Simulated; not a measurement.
# TiRe: vibrations against volume

This session takes TiRe and sets out to follow the modes with volume.

Computed with an electronic-structure code (DFT LDA, scalar-relativistic, plane waves, PAW, unless a step's input says otherwise).

4 further runs of the same task are left out: 4 set aside as unsound or not needed.

### Step 1. The system as given

Symmetry: Pm-3m, No. 221, cubic system. Conventional cell: a = 3.061 Å, b = 3.061 Å, c = 3.061 Å, α = 90.00°, β = 90.00°, γ = 90.00°. Ti (site symmetry m-3m) is surrounded by 8 Re at 2.65 Å. Re (site symmetry m-3m) has 8 Ti at 2.65 Å as nearest neighbours.

Structure file:

```cif
data_structure
_symmetry_space_group_name_H-M 'Pm-3m'
_symmetry_Int_Tables_number 221
_cell_length_a 3.0614
_cell_length_b 3.0614
_cell_length_c 3.0614
_cell_angle_alpha 90.000
_cell_angle_beta 90.000
_cell_angle_gamma 90.000
_cell_volume 28.69
loop_
_atom_site_label
_atom_site_type_symbol
_atom_site_symmetry_multiplicity
_atom_site_Wyckoff_symbol
_atom_site_fract_x
_atom_site_fract_y
_atom_site_fract_z
_atom_site_occupancy
Ti1 Ti 1 b 0.50000 0.50000 0.50000 1
Re1 Re 1 a 0.00000 0.00000 0.00000 1
```

This cell was relaxed beforehand with the same method: volume 14.35 Å³/atom, gap on the mesh none (metal).

### Step 2. The cell at 0.98 of its volume

File input.yaml:

```yaml
crystal:
  lattice:
    - [3.0408810901, 0.0, 0.0]
    - [0.0, 3.0408810901, 0.0]
    - [0.0, 0.0, 3.0408810901]
  atoms:
    - { symbol: Ti, position: [0.5, 0.5, 0.5] }
    - { symbol: Re, position: [0.0, 0.0, 0.0] }
basis:
  ecutwfc: 420
kpoints:
  mp_grid: { grid: [14, 14, 14] }
hamiltonian:
  xc: lda
scf:
  occupations: { method: fermi_dirac, width: 0.15 }
output:
  forces: true
  stress: true
  eigenvalues: true
```

Started as:

```
> dft run input.yaml --threads 1 --pin off --max-ram 3072MiB --backend cpu --events-out ev --progress --plain --runs-dir out
```

Log, shortened:

```text
Warning: RAYON_NUM_THREADS=1 ignored (pool sized by the plan → 1); use --threads N
[...]
Pseudopotentials: kind: paw
Pseudopotential: Ti, paw, valence charge 12, recommended cutoff 420 eV (normal), Ti.paw
Pseudopotential: Re, paw, valence charge 15, recommended cutoff 420 eV (normal), Re.paw
Functional definition: SPW92
[...]
Crystal: 2 atoms, lattice volume = 28.119 Å³
Basis set: ecut = 420 eV, 515 PW (Γ)
Bands: 18, of which v1, the nominal top of the filled ones, is band 14 counted from 1 (13 counted from 0)
Symmetry: 48 space group operations
Space group: Pm-3m (ITA 221), of the structure as read, at distance tolerance 3.0e-5 Å
k-points: 120 of 2744
[...]
SCF iter   1: F=—  HF=-13058.854551 eV  |F-HF|=—  |Δ(HF+E_count)|=         —  Δρ=1.16e-2  dr2=4.73e-2  ethr=1.77e-3  ⟨swp⟩=4.7  Hψ=8887  notcnv=0
[...]
SCF iter   6: F=-13058.848453 eV  HF=-13058.848453 eV  |F-HF|=5.29e-10  |Δ(HF+E_count)|=   4.88e-8  Δρ=4.20e-6  dr2=1.90e-9  ethr=3.70e-10  ⟨swp⟩=5.0  Hψ=8447  notcnv=0
[...]
SCF converged after 6 iterations
Free energy (F): -13058.848453 eV
[...]
E sigma→0 (E₀):  -13058.794028 eV
Entropy (-TS):   -0.108850 eV (-54.425 meV/atom)
Fermi energy:    20.314254 eV
[...]
--- Forces (eV/Å), atoms counted from 1 ---
  atom   1  Ti     0.00000000     0.00000000     0.00000000
  atom   2  Re    -0.00000000     0.00000000     0.00000000
[...]
--- Stress (GPa, compression-positive) ---
        5.392720       0.000000       0.000000
        0.000000       5.392720       0.000000
        0.000000       0.000000       5.392720
  P = ⅓ Tr σ = 5.3927 GPa (53.927 kbar)
--- Band table (eV; the first three rows and the last of 120) ---
  k-point 0: bands = ["-58.8276", "-35.0480", "-20.6503", "-20.6503", "-20.6503", "-11.5183", "-11.5183", "-11.5183", "12.3982", "15.5941", "15.5941", "20.1675", "20.1675", "20.1675", "23.3263", "23.3263", "25.4648", "25.4648"]
[...]
```

Run time: 2.6 s. Hardware: 1 thread of Arm Neoverse V2, shared host; peak memory 0.34 GiB.

### Step 3. Phonons at Γ at 0.98 V

Changes to input.yaml since step 2:

```diff
@@ -17,4 +17,5 @@
 output:
-  forces: true
-  stress: true
   eigenvalues: true
+phonons:
+  method: dfpt
+  eigenvectors: true
```

Started as:

```
> dft run input.yaml --threads 1 --pin off --max-ram 3072MiB --backend cpu --events-out ev --progress --plain --runs-dir out
```

Log, shortened:

```text
Warning: RAYON_NUM_THREADS=1 ignored (pool sized by the plan → 1); use --threads N
[...]
[... 4 set-up lines as earlier in the session ...]
[...]
Crystal: 2 atoms, lattice volume = 28.119 Å³
Basis set: ecut = 420 eV, 515 PW (Γ), exchange–correlation on 48×48×48 points (8 copies of the dense FFT grid, shifted against one another)
Bands: 18, of which v1, the nominal top of the filled ones, is band 14 counted from 1 (13 counted from 0)
[... 1 set-up line as earlier in the session ...]
k-points: 288 of 2744 (irreducible under 8 space group operations, time reversal used)
[...]
SCF iter   1: F=—  HF=-13058.854520 eV  |F-HF|=—  |Δ(HF+E_count)|=         —  Δρ=1.16e-2  dr2=4.73e-2  ethr=1.77e-3  ⟨swp⟩=4.7  Hψ=21349  notcnv=0
[...]
Free energy (F): -13058.848453 eV
[...]
E sigma→0 (E₀):  -13058.794028 eV
Entropy (-TS):   -0.108850 eV (-54.425 meV/atom)
Fermi energy:    20.314260 eV
[...]
--- Band table (eV; the first three rows and the last of 288) ---
  k-point 0: bands = ["-58.8276", "-35.0480", "-20.6503", "-20.6503", "-20.6503", "-11.5182", "-11.5182", "-11.5182", "12.3982", "15.5941", "15.5941", "20.1675", "20.1675", "20.1675", "23.3263", "23.3263", "25.4648", "25.4648"]
[...]
--- Phonons (Γ-DFPT): 2 representative perturbations + reference, on 288 of 2744 k-points (Σ response iterations 6) ---
  k mesh reduced under 8 symmetry operations, with k and −k counted as one. Each operation leaves every solved perturbation unchanged. A smaller set is not used because it would not reduce the number of displacements times k-points to solve
  ASR residual: 1.039e-3 → 0.000e0 eV/Å²; symmetrization residual: 3.898e-6 eV/Å²
  ASR residual per site (eV/Å²): 1.04e-3 3.24e-4
  Γ frequencies (cm⁻¹): 0.00 0.00 0.00 287.45 287.45 287.45
  non-analytic LO–TO correction: not included (Born effective charges unavailable; polar crystals: no LO–TO splitting at Γ)
```

It took 32 s on 1 thread of Arm Neoverse V2, shared host; peak memory 0.73 GiB.

The optical modes at Γ, the three translations left out (i: imaginary):

```tsv
cm⁻¹	THz	modes
287	8.62	3
```

### Step 4. The cell at 1.02 of its volume

File input.yaml:

```yaml
crystal:
  lattice:
    - [3.0817031571, 0.0, 0.0]
    - [0.0, 3.0817031571, 0.0]
    - [0.0, 0.0, 3.0817031571]
  atoms:
    - { symbol: Ti, position: [0.5, 0.5, 0.5] }
    - { symbol: Re, position: [0.0, 0.0, 0.0] }
basis:
  ecutwfc: 420
kpoints:
  mp_grid: { grid: [14, 14, 14] }
hamiltonian:
  xc: lda
scf:
  occupations: { method: fermi_dirac, width: 0.15 }
output:
  forces: true
  stress: true
  eigenvalues: true
```

Started as:

```
> dft run input.yaml --threads 1 --pin off --max-ram 3072MiB --backend cpu --events-out ev --progress --plain --runs-dir out
```

Log, shortened:

```text
Warning: RAYON_NUM_THREADS=1 ignored (pool sized by the plan → 1); use --threads N
[...]
[... 4 set-up lines as earlier in the session ...]
[...]
Crystal: 2 atoms, lattice volume = 29.267 Å³
Basis set: ecut = 420 eV, 587 PW (Γ)
Bands: 18, of which v1, the nominal top of the filled ones, is band 14 counted from 1 (13 counted from 0)
[... 1 set-up line as earlier in the session ...]
Space group: Pm-3m (ITA 221), of the structure as read, at distance tolerance 3.1e-5 Å
k-points: 120 of 2744
[...]
SCF iter   1: F=—  HF=-13058.854559 eV  |F-HF|=—  |Δ(HF+E_count)|=         —  Δρ=1.11e-2  dr2=4.41e-2  ethr=1.77e-3  ⟨swp⟩=4.6  Hψ=8743  notcnv=0
[...]
SCF iter   6: F=-13058.849064 eV  HF=-13058.849064 eV  |F-HF|=1.00e-9  |Δ(HF+E_count)|=   5.09e-8  Δρ=3.77e-6  dr2=1.87e-9  ethr=3.70e-10  ⟨swp⟩=5.0  Hψ=8362  notcnv=0
[...]
SCF converged after 6 iterations
Free energy (F): -13058.849064 eV
[...]
E sigma→0 (E₀):  -13058.791089 eV
Entropy (-TS):   -0.115951 eV (-57.975 meV/atom)
Fermi energy:    19.377175 eV
[...]
--- Forces (eV/Å), atoms counted from 1 ---
  atom   1  Ti     0.00000000     0.00000000     0.00000000
  atom   2  Re    -0.00000000     0.00000000    -0.00000000
[...]
--- Stress (GPa, compression-positive) ---
       -4.871393       0.000000       0.000000
        0.000000      -4.871393       0.000000
        0.000000       0.000000      -4.871393
  P = ⅓ Tr σ = -4.8714 GPa (-48.714 kbar)
--- Band table (eV; the first three rows and the last of 120) ---
  k-point 0: bands = ["-59.7894", "-36.0767", "-21.5995", "-21.5995", "-21.5995", "-12.5518", "-12.5518", "-12.5518", "11.6121", "14.9381", "14.9381", "19.2658", "19.2658", "19.2658", "22.2826", "22.2826", "24.2859", "24.2859"]
[...]
```

Wall time 2.7 s (1 thread of Arm Neoverse V2, shared host); peak memory 0.34 GiB.

### Step 5. Phonons at Γ at 1.02 V

Changes to input.yaml since step 4:

```diff
@@ -17,4 +17,5 @@
 output:
-  forces: true
-  stress: true
   eigenvalues: true
+phonons:
+  method: dfpt
+  eigenvectors: true
```

Started as:

```
> dft run input.yaml --threads 1 --pin off --max-ram 3072MiB --backend cpu --events-out ev --progress --plain --runs-dir out
```

Log, shortened:

```text
Warning: RAYON_NUM_THREADS=1 ignored (pool sized by the plan → 1); use --threads N
[...]
[... 4 set-up lines as earlier in the session ...]
[...]
Crystal: 2 atoms, lattice volume = 29.267 Å³
Basis set: ecut = 420 eV, 587 PW (Γ), exchange–correlation on 48×48×48 points (8 copies of the dense FFT grid, shifted against one another)
Bands: 18, of which v1, the nominal top of the filled ones, is band 14 counted from 1 (13 counted from 0)
[... 1 set-up line as earlier in the session ...]
k-points: 288 of 2744 (irreducible under 8 space group operations, time reversal used)
[...]
SCF iter   1: F=—  HF=-13058.854586 eV  |F-HF|=—  |Δ(HF+E_count)|=         —  Δρ=1.11e-2  dr2=4.41e-2  ethr=1.77e-3  ⟨swp⟩=4.6  Hψ=21150  notcnv=0
[...]
Free energy (F): -13058.849064 eV
[...]
E sigma→0 (E₀):  -13058.791088 eV
Entropy (-TS):   -0.115951 eV (-57.976 meV/atom)
Fermi energy:    19.377186 eV
[...]
--- Band table (eV; the first three rows and the last of 288) ---
  k-point 0: bands = ["-59.7894", "-36.0766", "-21.5995", "-21.5995", "-21.5995", "-12.5518", "-12.5518", "-12.5518", "11.6121", "14.9381", "14.9381", "19.2658", "19.2658", "19.2658", "22.2826", "22.2826", "24.2859", "24.2859"]
[...]
--- Phonons (Γ-DFPT): 2 representative perturbations + reference, on 288 of 2744 k-points (Σ response iterations 6) ---
  k mesh reduced under 8 symmetry operations, with k and −k counted as one. Each operation leaves every solved perturbation unchanged. A smaller set is not used because it would not reduce the number of displacements times k-points to solve
  ASR residual: 1.268e-3 → 0.000e0 eV/Å²; symmetrization residual: 5.642e-6 eV/Å²
  ASR residual per site (eV/Å²): 1.27e-3 3.90e-4
  Γ frequencies (cm⁻¹): 0.00 0.00 0.00 267.15 267.15 267.15
  non-analytic LO–TO correction: not included (Born effective charges unavailable; polar crystals: no LO–TO splitting at Γ)
```

Wall time 33 s (1 thread of Arm Neoverse V2, shared host); peak memory 0.74 GiB.

The optical modes at Γ, the three translations left out (i: imaginary):

```tsv
cm⁻¹	meV	modes
267	33.1	3
```

### Step 6. How the modes move with volume

γ = −d ln ν / d ln V from the cells at 0.98 and 1.02 of the volume, modes matched by rank (crossings can mismatch them); frequencies in cm⁻¹:

```tsv
0.98 V	V	1.02 V	γ
287	277	267	1.83
```

The strained cells stand under 5.39 and -4.87 GPa, so B = −dP/d ln V ≈ 257 GPa.

### Step 7. Results

| quantity | value |
| --- | --- |
| optical modes at Γ at 0.98 V | 287 cm⁻¹ |
| optical modes at Γ at 1.02 V | 267 cm⁻¹ |
| bulk modulus from the two pressures | 257 GPa |
| mode Grüneisen parameters | 1.83 to 1.83, mean 1.83 |

Every real mode has a positive γ; these are zone-centre modes alone. The runs treat Re without spin-orbit coupling. For a metal these values are sensitive to the k mesh.
